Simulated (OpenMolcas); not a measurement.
# Pm³⁺ among point charges: CASSCF levels and susceptibility

Aim: the splitting of the states of Pm³⁺ in the field of 7 point charges, its lowest levels with spin-orbit coupling and its magnetic susceptibility.

Program: OpenMolcas 26.06. Level of theory: state-averaged CASSCF, spin-orbit coupling by RASSI with atomic mean-field integrals. These are calculated values, not measurements, unless marked.

### 1 What is computed

```
Species                           : Pm³⁺ (promethium, Z = 61, 58 electrons)
Basis                             : ANO-RCC-VDZP [7s6p4d2f1g], 68 functions
Scalar Hamiltonian                : DKH2, point nucleus
Inactive shells                   : 1s 2s 2p 3s 3p 3d 4s 4p 4d 5s 5p
Active space                      : 4 electrons in 7 orbitals (4f)
Some configurations of this space : 4f4
Orbitals                          : optimised for the highest spin of each parity, averaged over all roots
```

The outer shells:

4f4
```
4f [↑ ][↑ ][↑ ][↑ ][  ][  ][  ]
```

The ion sits among 7 point charges of -0.5 e arranged as a pentagonal bipyramid (D5h), 2.21 Å from the ion, with the axial distance 2.497 Å.

Each step is its own input file, run in one work folder so that later steps find the files of earlier ones. Labels, J, g values, rates, χT and fits are worked out afterwards by a script from the matrices that RASSI stores.

### 2 GATEWAY and SEWARD: basis and integrals

Input file a.inp:

```
&GATEWAY
Coord
1

Pm 0.0 0.0 0.0
Basis=ANO-RCC-VDZP
Group=NoSym
NoMove
AngMom=0.0 0.0 0.0
AMFI
XField
7 Angstrom 0
2.210000 0.000000 0.000000 -0.500000
0.682928 2.101835 0.000000 -0.500000
-1.787928 1.299005 0.000000 -0.500000
-1.787928 -1.299005 0.000000 -0.500000
0.682928 -2.101835 0.000000 -0.500000
0.000000 0.000000 2.497300 -0.500000
0.000000 0.000000 -2.497300 -0.500000
&SEWARD
```

On the command line:

```bash
$ OMP_NUM_THREADS=1 MOLCAS_MEM=2252 MOLCAS_PROJECT=a pymolcas a.inp > a.log
```

Output:

```text
Basis set label: PM.ANO-RCC...7S6P4D2F1G.

      Electronic valence basis set:
      ------------------
      Associated Effective Charge  61.000000 au
      Associated Actual Charge     61.000000 au
      Nuclear Model: Point charge

      Shell  nPrim  nBasis  Cartesian Spherical Contaminant
         s      25       7        X
         p      22       6        X
         d      15       4                 X
         f      11       2                 X
         g       4       1                 X
                  Relativistic Douglas-Kroll-Hess integrals:
                    - DKH order of Hamiltonian: 2
                    - DKH order of Properties : 0
                  Atomic mean-field integrals
```

### 3 CASSCF: quintets, 35 roots

Input file a.inp:

```
&RASSCF
FileOrb=start.orb
Symmetry=1
Spin=5
nActEl=4 0 0
Inactive=27
Ras2=7
CIRoot=35 35 1
SDav=35
CIMx=300
Iter=120 100
PrWF=0.3
OrbListing=Nothing
MaxOrb=0
>>> COPY $Project.JobIph JOB001
```

On the command line:

```bash
$ OMP_NUM_THREADS=1 MOLCAS_MEM=2252 MOLCAS_PROJECT=a pymolcas a.inp > a.log
```

start.orb holds the contracted functions of the basis, ordered by shell, or the orbitals of the step before.

Output:

```text
Wave function specifications:
      -----------------------------

      Number of closed shell electrons          54
      Number of electrons in active shells       4
      Max number of holes in RAS1 space          0
      Max nr of electrons in RAS3 space          0
      Number of inactive orbitals               27
      Number of active orbitals                  7
      Number of secondary orbitals              34
      Spin quantum number                      2.0
      State symmetry                             1
Orbital specifications:
      -----------------------

      Symmetry species                           1
                                                 a
      Frozen orbitals                            0
      Inactive orbitals                         27
      Active orbitals                            7
      RAS1 orbitals                              0
      RAS2 orbitals                              7
      RAS3 orbitals                              0
      Secondary orbitals                        34
      Deleted orbitals                           0
      Number of basis functions                 68
      Number of CSFs                            35
      Number of root(s) required                35
      Iter CI   SX   CI       RASSCF       Energy    max ROT     max BLB   max BLB  Level Ln srch  Step   QN
          iter iter root      energy       change     param      element    value   shift minimum  type update
 Nr of preliminary CI iterations:   1
      Total energies have been shifted. Add               -10000.00 au
        1   1    8    0   -13.11617131    0.00E+00  -1.02E-01*  25  40 1 -2.90E-01*  0.11   0.00    SX    NO
        2   1    8    0   -13.23302901   -1.17E-01*  5.62E-02   20  44 1 -1.24E-01*  0.51   0.00    SX    NO
        3   1    8    0   -13.25627843   -2.32E-02* -2.07E-02   21  45 1  4.80E-02*  0.34   0.00    SX    NO
        4   1    8    0   -13.25954722   -3.27E-03*  1.10E-02   22  46 1 -2.24E-02*  0.41   0.00    SX    NO
        5   1    7    0   -13.26032117   -7.74E-04* -3.20E-03   21  45 1  1.05E-02*  0.38   0.69    QN   YES
        6   1    6    0   -13.26052205   -2.01E-04*  1.57E-04   25  37 1  5.73E-04*  0.39   1.01    QN   YES
        7   1    5    0   -13.26052245   -4.04E-07*  6.39E-05   25  37 1  1.76E-04*  0.39   1.41    LS   YES
        8   1    5    0   -13.26052249   -3.68E-08*  1.80E-05   18  42 1 -7.27E-05   0.39   1.00    QN   YES
        9   1    4    0   -13.26052250   -8.05E-09   6.51E-06   25  32 1 -1.21E-05   0.39   1.11    QN   YES
      Convergence after  9 iterations
       10   1    4    0   -13.26052250   -3.75E-10   6.51E-06   25  32 1 -4.24E-06   0.39   1.11    QN   YES
      Natural orbitals and occupation numbers for root  1
      sym 1:   0.000000   0.500000   1.000000   0.500000   1.000000   0.500000   0.500000
      Natural orbitals and occupation numbers for root  2
      sym 1:   0.000000   0.500000   1.000000   0.500000   1.000000   0.500000   0.500000
      Natural orbitals and occupation numbers for root  3
      sym 1:   1.000000   0.500000   0.500142   0.500000   0.499858   0.500000   0.500000
::    RASSCF root number  1 Total energy: -10013.33012690
::    RASSCF root number  2 Total energy: -10013.33012686
::    RASSCF root number  3 Total energy: -10013.33009054
::    RASSCF root number  4 Total energy: -10013.33009054
::    RASSCF root number  5 Total energy: -10013.33001283
::    RASSCF root number  6 Total energy: -10013.33001283
::    RASSCF root number  7 Total energy: -10013.32975410
::    RASSCF root number  8 Total energy: -10013.32975410
::    RASSCF root number  9 Total energy: -10013.32944485
::    RASSCF root number 10 Total energy: -10013.32944485
::    RASSCF root number 11 Total energy: -10013.32920157
::    RASSCF root number 12 Total energy: -10013.32920157
::    RASSCF root number 13 Total energy: -10013.32911026
::    RASSCF root number 14 Total energy: -10013.26090134
::    RASSCF root number 15 Total energy: -10013.26090134
::    RASSCF root number 16 Total energy: -10013.26087376
::    RASSCF root number 17 Total energy: -10013.26087376
::    RASSCF root number 18 Total energy: -10013.26077606
::    RASSCF root number 19 Total energy: -10013.26054523
::    RASSCF root number 20 Total energy: -10013.25981380
::    RASSCF root number 21 Total energy: -10013.25981380
::    RASSCF root number 22 Total energy: -10013.22134524
::    RASSCF root number 23 Total energy: -10013.22127418
::    RASSCF root number 24 Total energy: -10013.22127418
::    RASSCF root number 25 Total energy: -10013.22116182
::    RASSCF root number 26 Total energy: -10013.22116182
::    RASSCF root number 27 Total energy: -10013.22072155
::    RASSCF root number 28 Total energy: -10013.22072155
::    RASSCF root number 29 Total energy: -10013.22046174
::    RASSCF root number 30 Total energy: -10013.22046174
```

### 4 Reference wave functions, triplets, 162 roots

Input file a.inp:

```
&RASSCF
FileOrb=start.orb
Symmetry=1
Spin=3
nActEl=4 0 0
Inactive=27
Ras2=7
CIRoot=162 162 1
SDav=210
CIMx=300
Iter=120 100
PrWF=0.3
OrbListing=Nothing
MaxOrb=0
CIOnly
>>> COPY $Project.JobIph JOB002
```

Output:

```text
Wave function specifications:
      -----------------------------

      Number of closed shell electrons          54
      Number of electrons in active shells       4
      Max number of holes in RAS1 space          0
      Max nr of electrons in RAS3 space          0
      Number of inactive orbitals               27
      Number of active orbitals                  7
      Number of secondary orbitals              34
      Spin quantum number                      1.0
      State symmetry                             1
Orbital specifications:
      -----------------------

      Symmetry species                           1
                                                 a
      Frozen orbitals                            0
      Inactive orbitals                         27
      Active orbitals                            7
      RAS1 orbitals                              0
      RAS2 orbitals                              7
      RAS3 orbitals                              0
      Secondary orbitals                        34
      Deleted orbitals                           0
      Number of basis functions                 68
      Number of CSFs                           210
      Number of root(s) required               162
      Iter CI   SX   CI       RASSCF       Energy    max ROT     max BLB   max BLB  Level Ln srch  Step   QN
          iter iter root      energy       change     param      element    value   shift minimum  type update
 Nr of preliminary CI iterations:   1
        1   1    0    0-10013.16635872    0.00E+00   0.00E+00   32  57 1 -7.80E-03*  0.00   0.00    SX    NO
      Natural orbitals and occupation numbers for root  1
      sym 1:   0.540724   0.578734   0.600908   0.559266   0.600908   0.578734   0.540724
      Natural orbitals and occupation numbers for root  2
      sym 1:   0.542009   0.578474   0.591794   0.547479   0.599519   0.598618   0.542106
      Natural orbitals and occupation numbers for root  3
      sym 1:   0.542106   0.578474   0.599519   0.598618   0.591794   0.547479   0.542009
::    RASSCF root number  1 Total energy: -10013.24736065
::    RASSCF root number  2 Total energy: -10013.24734050
::    RASSCF root number  3 Total energy: -10013.24734050
::    RASSCF root number  4 Total energy: -10013.24728445
::    RASSCF root number  5 Total energy: -10013.24728445
::    RASSCF root number  6 Total energy: -10013.24720456
::    RASSCF root number  7 Total energy: -10013.24720456
::    RASSCF root number  8 Total energy: -10013.24711744
::    RASSCF root number  9 Total energy: -10013.24711744
::    RASSCF root number 10 Total energy: -10013.24704104
::    RASSCF root number 11 Total energy: -10013.24704077
::    RASSCF root number 12 Total energy: -10013.24699252
::    RASSCF root number 13 Total energy: -10013.24699252
::    RASSCF root number 14 Total energy: -10013.24698918
::    RASSCF root number 15 Total energy: -10013.24698918
::    RASSCF root number 16 Total energy: -10013.22481072
::    RASSCF root number 17 Total energy: -10013.22481072
::    RASSCF root number 18 Total energy: -10013.22474349
::    RASSCF root number 19 Total energy: -10013.22474336
::    RASSCF root number 20 Total energy: -10013.22442377
::    RASSCF root number 21 Total energy: -10013.22442377
::    RASSCF root number 22 Total energy: -10013.22386336
::    RASSCF root number 23 Total energy: -10013.22386336
::    RASSCF root number 24 Total energy: -10013.22338798
::    RASSCF root number 25 Total energy: -10013.22338798
::    RASSCF root number 26 Total energy: -10013.22320332
::    RASSCF root number 27 Total energy: -10013.21602661
::    RASSCF root number 28 Total energy: -10013.21602661
::    RASSCF root number 29 Total energy: -10013.21579115
::    RASSCF root number 30 Total energy: -10013.21579115
```

CIOnly: the orbitals of an earlier block are kept, and only the CI is solved.

### 5 Reference wave functions, singlets, 162 roots

Input file a.inp:

```
&RASSCF
FileOrb=start.orb
Symmetry=1
Spin=1
nActEl=4 0 0
Inactive=27
Ras2=7
CIRoot=162 162 1
SDav=196
CIMx=300
Iter=120 100
PrWF=0.3
OrbListing=Nothing
MaxOrb=0
CIOnly
>>> COPY $Project.JobIph JOB003
```

Output:

```text
Wave function specifications:
      -----------------------------

      Number of closed shell electrons          54
      Number of electrons in active shells       4
      Max number of holes in RAS1 space          0
      Max nr of electrons in RAS3 space          0
      Number of inactive orbitals               27
      Number of active orbitals                  7
      Number of secondary orbitals              34
      Spin quantum number                      0.0
      State symmetry                             1
Orbital specifications:
      -----------------------

      Symmetry species                           1
                                                 a
      Frozen orbitals                            0
      Inactive orbitals                         27
      Active orbitals                            7
      RAS1 orbitals                              0
      RAS2 orbitals                              7
      RAS3 orbitals                              0
      Secondary orbitals                        34
      Deleted orbitals                           0
      Number of basis functions                 68
      Number of CSFs                           196
      Number of root(s) required               162
      Iter CI   SX   CI       RASSCF       Energy    max ROT     max BLB   max BLB  Level Ln srch  Step   QN
          iter iter root      energy       change     param      element    value   shift minimum  type update
 Nr of preliminary CI iterations:   1
        1   1    0    0-10013.09657017    0.00E+00   0.00E+00   32  57 1 -1.36E-02*  0.00   0.00    SX    NO
      Natural orbitals and occupation numbers for root  1
      sym 1:   0.416915   0.688236   0.418908   0.951890   0.418900   0.688236   0.416915
      Natural orbitals and occupation numbers for root  2
      sym 1:   0.734963   0.657594   0.398805   0.886819   0.217013   0.633158   0.471649
      Natural orbitals and occupation numbers for root  3
      sym 1:   0.886819   0.657595   0.217015   0.471648   0.734962   0.633156   0.398804
::    RASSCF root number  1 Total energy: -10013.19740425
::    RASSCF root number  2 Total energy: -10013.19736578
::    RASSCF root number  3 Total energy: -10013.19736577
::    RASSCF root number  4 Total energy: -10013.19725599
::    RASSCF root number  5 Total energy: -10013.19725599
::    RASSCF root number  6 Total energy: -10013.19708923
::    RASSCF root number  7 Total energy: -10013.19708923
::    RASSCF root number  8 Total energy: -10013.19688174
::    RASSCF root number  9 Total energy: -10013.19688174
::    RASSCF root number 10 Total energy: -10013.19664214
::    RASSCF root number 11 Total energy: -10013.19664209
::    RASSCF root number 12 Total energy: -10013.19635921
::    RASSCF root number 13 Total energy: -10013.19635921
::    RASSCF root number 14 Total energy: -10013.19598729
::    RASSCF root number 15 Total energy: -10013.19598729
::    RASSCF root number 16 Total energy: -10013.19542504
::    RASSCF root number 17 Total energy: -10013.19542504
::    RASSCF root number 18 Total energy: -10013.18194779
::    RASSCF root number 19 Total energy: -10013.18194779
::    RASSCF root number 20 Total energy: -10013.18144892
::    RASSCF root number 21 Total energy: -10013.18143850
::    RASSCF root number 22 Total energy: -10013.18143850
::    RASSCF root number 23 Total energy: -10013.17089145
::    RASSCF root number 24 Total energy: -10013.17089145
::    RASSCF root number 25 Total energy: -10013.17059625
::    RASSCF root number 26 Total energy: -10013.17059625
::    RASSCF root number 27 Total energy: -10013.17006267
::    RASSCF root number 28 Total energy: -10013.17006267
::    RASSCF root number 29 Total energy: -10013.16921352
::    RASSCF root number 30 Total energy: -10013.16921352
```

CIOnly: the orbitals of an earlier block are kept, and only the CI is solved.

[end of part 1 of 2]

Cost: the OpenMolcas run behind this needed 92 s of wall time on one thread of Arm Neoverse V1. The host was shared with other jobs, which can slow a run.
